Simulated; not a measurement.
## Molecular dynamics of Ca2P2H9O12, charge -1

Input:

```yaml
accuracy: low
crystal:
  lattice:
    - [3.163487, -7.5642, 0.0]
    - [3.163487, 7.5642, 0.0]
    - [-2.793852, 0.0, 5.08458]
  atoms:
    - { symbol: Ca, position: [0.9228, 0.5772, 0.75] }
    - { symbol: Ca, position: [0.5772, 0.9228, 0.25] }
    - { symbol: H, position: [0.7033, 0.3643, 0.132] }
    - { symbol: H, position: [0.3643, 0.7033, 0.632] }
    - { symbol: H, position: [0.0014, 0.9796, 0.1066] }
    - { symbol: H, position: [0.9796, 0.0014, 0.6066] }
    - { symbol: H, position: [0.073, 0.8962, 0.2788] }
    - { symbol: H, position: [0.8962, 0.073, 0.7788] }
    - { symbol: H, position: [0.5065, 0.5277, 0.5052] }
    - { symbol: H, position: [0.4217, 0.2879, 0.3548] }
    - { symbol: H, position: [0.2879, 0.4217, 0.8548] }
    - { symbol: P, position: [0.4055, 0.0505, 0.7377] }
    - { symbol: P, position: [0.0505, 0.4055, 0.2377] }
    - { symbol: O, position: [0.5956, 0.3312, 0.9736] }
    - { symbol: O, position: [0.3312, 0.5956, 0.4736] }
    - { symbol: O, position: [0.5398, 0.1036, 0.5663] }
    - { symbol: O, position: [0.1036, 0.5398, 0.0663] }
    - { symbol: O, position: [0.1476, 0.9342, 0.60414] }
    - { symbol: O, position: [0.9342, 0.1476, 0.10414] }
    - { symbol: O, position: [0.3813, 0.8871, 0.8547] }
    - { symbol: O, position: [0.8871, 0.3813, 0.3547] }
    - { symbol: O, position: [0.0596, 0.9108, 0.1187] }
    - { symbol: O, position: [0.9108, 0.0596, 0.6187] }
    - { symbol: O, position: [0.5677, 0.4599, 0.4879] }
    - { symbol: O, position: [0.4599, 0.5677, 0.9879] }
total_charge: -1
basis:
  ecutwfc: 420.0
kpoints:
  mp_grid: { grid: [2, 2, 2] }
hamiltonian:
  xc: lda
scf:
  occupations: { method: fermi_dirac, width: 0.05 }
  lower_state_search: "off"
md:
  timestep: 0.5
  n_steps: 80
  ensemble: nvt_nose_hoover
  temperature: 1560.0
  initial_velocities: maxwell_boltzmann
  seed: 512583
  nose_hoover: { tau: 200.0, chain_length: 3 }
```

Run as:

```bash
$ dft run input.yaml --threads 1 --pin off --max-ram 3072MiB --backend cpu --events-out ev --progress --plain --runs-dir out
```

It starts from an unrelaxed structure (largest force component 1.88 eV/Å).

Output, in part (step lines):

```
md step     0: t =     0.00 fs  T =  1560.0 K  F+E_penalty+E_count = -11810.63959911 eV  E_kin = 4.839494 eV  conserved = -11805.80010475 eV  (11 SCF iters)
md step     1: t =     0.50 fs  T =  1523.6 K  F+E_penalty+E_count = -11810.52197874 eV  E_kin = 4.726663 eV  conserved = -11805.79531575 eV  (8 SCF iters)
md step     2: t =     1.00 fs  T =  1473.1 K  F+E_penalty+E_count = -11810.35970348 eV  E_kin = 4.569768 eV  conserved = -11805.78993675 eV  (8 SCF iters)
md step     3: t =     1.50 fs  T =  1431.2 K  F+E_penalty+E_count = -11810.22791930 eV  E_kin = 4.439861 eV  conserved = -11805.78806435 eV  (8 SCF iters)
md step     4: t =     2.00 fs  T =  1406.8 K  F+E_penalty+E_count = -11810.15452334 eV  E_kin = 4.364350 eV  conserved = -11805.79018841 eV  (8 SCF iters)
md step     5: t =     2.50 fs  T =  1391.7 K  F+E_penalty+E_count = -11810.11102214 eV  E_kin = 4.317474 eV  conserved = -11805.79357766 eV  (5 SCF iters)
md step     6: t =     3.00 fs  T =  1371.1 K  F+E_penalty+E_count = -11810.04903515 eV  E_kin = 4.253561 eV  conserved = -11805.79552311 eV  (5 SCF iters)
md step     7: t =     3.50 fs  T =  1335.8 K  F+E_penalty+E_count = -11809.93916833 eV  E_kin = 4.143969 eV  conserved = -11805.79527476 eV  (4 SCF iters)
[... lines left out ...]
md step    80: t =    40.00 fs  T =   772.1 K  F+E_penalty+E_count = -11808.15216723 eV  E_kin = 2.395322 eV  conserved = -11805.79034313 eV  (8 SCF iters)
```

The steps, from the saved trajectory:

```csv
time (fs),T (K),potential energy less start (eV),conserved less start (meV/atom)
0.0,1560,0.000,0.00
1.0,1473,0.280,0.41
2.0,1407,0.485,0.40
3.0,1371,0.591,0.18
4.0,1286,0.856,0.26
5.0,1172,1.212,0.36
6.0,1076,1.511,0.37
7.0,1023,1.680,0.51
8.0,1070,1.531,0.39
9.0,1155,1.256,-0.03
10.0,1113,1.391,0.11
11.0,997,1.762,0.51
12.0,967,1.852,0.41
13.0,1001,1.743,0.21
14.0,999,1.748,0.15
15.0,921,1.991,0.23
16.0,818,2.319,0.52
17.0,813,2.335,0.51
18.0,896,2.069,0.13
19.0,907,2.032,0.04
20.0,816,2.326,0.39
21.0,770,2.470,0.49
22.0,825,2.294,0.21
23.0,859,2.187,0.06
24.0,797,2.384,0.20
25.0,699,2.695,0.50
26.0,696,2.704,0.49
27.0,779,2.441,0.16
28.0,805,2.360,0.06
29.0,724,2.617,0.28
30.0,650,2.855,0.57
31.0,698,2.702,0.34
32.0,790,2.412,0.14
33.0,813,2.338,0.01
34.0,725,2.623,0.34
35.0,658,2.836,0.56
36.0,707,2.680,0.35
37.0,793,2.413,0.19
38.0,828,2.304,0.11
39.0,790,2.428,0.33
40.0,772,2.487,0.39
```

The run went to its last step. The conserved energy stayed within 0.6 meV per atom of its start (net change 0.39 meV per atom), so the integration is sound. The mean temperature of the second half is 51 % below the set value. A run of 0.04 ps of so small a system gives no equilibrium averages. Limits of this set-up: coarse k mesh, low accuracy level, charged cell in a uniform background, uncorrected.

Mean squared displacements from the first frame to the last, about the centre of mass: Ca 0.15 Å², H 0.55 Å², P 0.03 Å², O 0.09 Å².

Last frame:

```xyz
25
Lattice="3.1635 -7.5642 0.0000 3.1635 7.5642 0.0000 -2.7939 0.0000 5.0846" Properties=species:S:1:pos:R:3
Ca 2.868 -2.759 3.874
Ca 3.760 2.660 0.894
H 2.933 -2.824 0.630
H 1.925 2.685 3.170
H 3.210 7.891 0.555
H 1.915 -7.199 3.124
H 2.258 6.742 1.082
H 0.637 -6.520 3.282
H 2.365 -0.715 1.609
H 1.073 -1.326 1.995
H 0.589 0.349 4.497
P -0.569 -2.634 3.666
P 0.680 2.675 1.407
O 0.080 -1.988 5.010
O 1.604 1.929 2.540
O 0.498 -3.271 2.827
O 1.637 3.517 0.617
O 1.648 5.867 3.035
O 3.079 -5.834 0.600
O 1.674 3.785 4.281
O 2.960 -3.806 1.969
O 3.098 6.806 0.660
O 1.483 -6.356 3.031
O 1.996 -1.271 2.272
O 0.482 0.856 5.415
```

Run time: 7.4 min on 1 thread of Arm Neoverse V2, on a shared host, peak memory 0.6 GiB.
